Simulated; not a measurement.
# GaCO (quartet): trial inputs and their diagnosis

2 inputs are run for GaCO (quartet) as typed; the log has to tell whether the result can be used and what must change.

Method: the settings change from run to run; program: unnamed code, Gaussian basis.

25 further runs of the same task are left out: 4 for a known fault of the program, 8 that didn't finish, 13 set aside as unsound or not needed. Runs told in other sessions of the task aren't counted.

## (1) The system

The geometry is a PBE0/def2-TZVP stationary point (not a proven minimum) of the parent state, kept for this charge and spin. No spin-orbit coupling is included. The filled d shell of Ga may be among the frozen orbitals whatever the setting's name suggests.

3 atoms, charge 0, spin multiplicity 4.

Atoms are counted from 1 here; the program's logs count them from 0.

Bond lengths: Ga1–C2 2.188 Å, C2–O3 1.145 Å. Angles: Ga1–C2–O3 180.0°.

Geometry (Å):

| atom | x (Å) | y (Å) | z (Å) |
| --- | --- | --- | --- |
| Ga1 | 0.0000 | 0.0000 | 1.8405 |
| C2 | 0.0000 | 0.0000 | -0.3478 |
| O3 | 0.0000 | 0.0000 | -1.4928 |

## (2) Try 1

File in.yaml:

```yaml
crystal:
  periodic: [false, false, false]
  atoms:
    - {symbol: Ga, position_ang: [0.000000, 0.000000, 0.974017]}
    - {symbol: C, position_ang: [0.000000, 0.000000, -0.184049]}
    - {symbol: O, position_ang: [0.000000, 0.000000, -0.789969]}
basis:
  gaussian: {orbitals: STO-3G}
magnetization: {spin_polarized: true, initial_magnetization: 3}
correlation: {method: ccsd_t, electrons: all}
scf: {lower_state_search: full}
```

Started as:

```
dft run in.yaml --threads 1 --pin off --events-out ev --progress --plain --max-ram 2393MiB
```

The program printed:

```text
Functional definition: HF
  name "HF"
  cite "Fock, Z. Phys. 61, 126 (1930) doi:10.1007/BF01340294"
  parent pbe
  exchange = exact_x
  correlation = 0
320 factors; integrals over basis functions are off by at most 3.8e-5 eV
mean field evaluation 1: about -54646.1459 eV, gradient 2.7e1 eV
mean field evaluation 2: about -54646.2226 eV, gradient 2.7e1 eV
mean field evaluation 4: about -54650.1886 eV, gradient 3.0e0 eV
mean field evaluation 8: about -54650.3708 eV, gradient 2.6e-3 eV
mean field evaluation 16: about -54650.1144 eV, gradient 3.0e0 eV
mean field evaluation 32: about -54650.3709 eV, gradient 4.2e-5 eV
mean field -54650.37092745 eV, -2008.3640882321 hartree, gradient 1.8e-6 eV, S^2 3.757444; 2 other end points of the search recorded, 0 dependent functions left out
reference -54650.37092745 eV, -2008.3640882321 hartree; 24, 21 occupied and 4, 7 virtual orbitals, 320 factors
second order -3.15276653 eV of doubles, -0.00000000 eV of singles
cycle   1  -3.01142016 eV  change    1.4e-1 eV  update   9.3e-2
cycle   2  -3.26634311 eV  change   -2.5e-1 eV  update   3.8e-2
cycle   3  -3.29988192 eV  change   -3.4e-2 eV  update   1.6e-2
cycle   4  -3.30607973 eV  change   -6.2e-3 eV  update   5.4e-3
cycle   5  -3.30691442 eV  change   -8.3e-4 eV  update   1.9e-3
cycle   6  -3.30658687 eV  change    3.3e-4 eV  update   6.6e-4
cycle   7  -3.30660270 eV  change   -1.6e-5 eV  update   2.0e-4
cycle   8  -3.30658535 eV  change    1.7e-5 eV  update   6.3e-5
cycle   9  -3.30658337 eV  change    2.0e-6 eV  update   2.2e-5
perturbative correction -0.27097837 eV, -0.0099582715 hartree
Total energy: -54653.94848920 eV, -2008.4955612012 hartree
```

Wall time 1.1 s (1 thread of Intel Xeon Platinum 8259CL at 2.50GHz, shared host).

What is wrong: The run converged, which proves nothing about the input. The coordinates are scaled by the bohr-ångström factor. The shortest distance is 0.61 Å, against 1.14 Å in the geometry of step 1. Its energy belongs to another geometry. To mend it, restore the coordinates in ångström.

## (3) Try 2

File in.yaml:

```yaml
crystal:
  periodic: [false, false, false]
  atoms:
    - {symbol: Ga, position_ang: [0.000000, 0.000000, 1.840547]}
    - {symbol: C, position_ang: [0.000000, 0.000000, -0.347787]}
    - {symbol: O, position_ang: [0.000000, 0.000000, -1.492760]}
basis:
  gaussian: {orbitals: def2-SVP}
magnetization: {spin_polarized: true, initial_magnetization: 9}
correlation: {method: ccsd_t, electrons: outside_noble_gas, diis_vectors: 2}
output: {forces: true}
```

Launched as before.

The program printed:

```text
Functional definition: HF
  name "HF"
  cite "Fock, Z. Phys. 61, 126 (1930) doi:10.1007/BF01340294"
  parent pbe
  exchange = exact_x
  correlation = 0
593 factors; integrals over basis functions are off by at most 1.0e-3 eV
mean field evaluation 1: about -55348.6799 eV, gradient 3.8e1 eV
mean field evaluation 2: about -55348.8229 eV, gradient 3.8e1 eV
mean field evaluation 4: about -55365.2704 eV, gradient 9.5e0 eV
mean field evaluation 8: about -55366.0911 eV, gradient 4.1e-1 eV
mean field evaluation 16: about -55348.6799 eV, gradient 3.8e1 eV
mean field evaluation 32: about -55356.0326 eV, gradient 3.1e1 eV
mean field evaluation 64: about -55360.0111 eV, gradient 4.7e0 eV
mean field evaluation 96: about -55364.9689 eV, gradient 5.4e-1 eV
mean field evaluation 128: about -55363.5324 eV, gradient 3.7e-3 eV
mean field evaluation 160: about -55350.7843 eV, gradient 3.1e1 eV
mean field evaluation 192: about -55362.9645 eV, gradient 6.3e-1 eV
mean field evaluation 224: about -55365.5266 eV, gradient 1.1e0 eV
mean field evaluation 256: about -55364.8521 eV, gradient 1.5e1 eV
mean field evaluation 288: about -55359.9654 eV, gradient 4.1e0 eV
mean field evaluation 320: about -55363.5321 eV, gradient 1.8e-1 eV
mean field evaluation 352: about -55358.2624 eV, gradient 6.9e0 eV
mean field evaluation 384: about -55355.9217 eV, gradient 3.1e-1 eV
mean field evaluation 416: about -55355.9190 eV, gradient 3.6e-3 eV
mean field evaluation 448: about -55355.8796 eV, gradient 1.2e-3 eV
mean field evaluation 480: about -55355.9110 eV, gradient 1.4e1 eV
mean field -55366.09296088 eV, -2034.6663878266 hartree, gradient 3.1e-6 eV, S^2 24.760918; 7 other end points of the search recorded, 0 dependent functions left out
determinant -55366.09296088 eV, -2034.6663878266 hartree, with singles and doubles -55370.75013270 eV, -2034.8375357343 hartree
determinant -55364.91782717 eV, -2034.6232024592 hartree, with singles and doubles -55369.60754890 eV, -2034.7955465543 hartree
determinant -55363.53239565 eV, -2034.5722887901 hartree, with singles and doubles -55368.23297546 eV, -2034.7450319120 hartree
determinant -55362.96709361 eV, -2034.5515143232 hartree, with singles and doubles -55367.60141313 eV, -2034.7218224243 hartree
16 core orbitals not correlated, not the lowest: weight in the atoms' cores, before any rotation towards them, 0.956 or more for the frozen orbitals, at most 0.022 for the correlated occupied ones
reference -55366.09296088 eV, -2034.6663878266 hartree; 11, 2 occupied and 33, 42 virtual orbitals, 593 factors
second order -3.91311161 eV of doubles, -0.00000000 eV of singles
cycle   1  -4.65599096 eV  change    1.2e-3 eV  update   1.6e-3
cycle   2  -4.65523745 eV  change    7.5e-4 eV  update   1.1e-3
cycle   3  -4.65490046 eV  change    3.4e-4 eV  update   6.2e-4
cycle   4  -4.65488950 eV  change    1.1e-5 eV  update   4.0e-4
cycle   5  -4.65510150 eV  change   -2.1e-4 eV  update   2.9e-4
cycle   6  -4.65524018 eV  change   -1.4e-4 eV  update   1.0e-4
cycle   7  -4.65536658 eV  change   -1.3e-4 eV  update   5.1e-5
cycle   8  -4.65541617 eV  change   -5.0e-5 eV  update   2.2e-5
cycle   9  -4.65540752 eV  change    8.7e-6 eV  update   6.5e-6
cycle  10  -4.65540435 eV  change    3.2e-6 eV  update   4.9e-6
cycle  11  -4.65540091 eV  change    3.4e-6 eV  update   3.3e-6
cycle  12  -4.65539977 eV  change    1.1e-6 eV  update   2.1e-6
cycle  13  -4.65539999 eV  change   -2.2e-7 eV  update   9.8e-7
cycle  14  -4.65540024 eV  change   -2.4e-7 eV  update   4.0e-7
perturbative correction -0.05953330 eV, -0.0021878083 hartree
the calculation of the forces begins
Total energy: -55370.80789441 eV, -2034.8396584381 hartree
Atom 0 at     0.000000     0.000000     1.840547 Å, force    -0.000000    -0.000000     7.089372 eV/Å
Atom 1 at     0.000000     0.000000    -0.347787 Å, force     0.000000     0.000000    31.110728 eV/Å
Atom 2 at     0.000000     0.000000    -1.492760 Å, force    -0.000000    -0.000000   -38.200100 eV/Å
Dipole moment:     0.000000    -0.000000    -2.639458 e Å
```

It took 16 s on 1 thread of Intel Xeon Platinum 8259CL at 2.50GHz, shared host.

Diagnosis: The run converged, which proves nothing about the input. Far too many unpaired electrons are asked for. Its energy belongs to the state of multiplicity 10, not to the quartet that was meant. Fix: set initial_magnetization to that of the wanted state.

## (4) Summary

| try | level | ended | cause | time |
| --- | --- | --- | --- | --- |
| 1 | CCSD(T) on UHF/STO-3G | converged | the coordinates are scaled by the bohr-ångström factor | 1.1 s |
| 2 | CCSD(T) on UHF/def2-SVP | converged | far too many unpaired electrons are asked for | 16 s |

2 converged. The input that converges on a wrong geometry or spin is the dangerous one: no error points at it, so geometry and ⟨S²⟩ have to be checked.
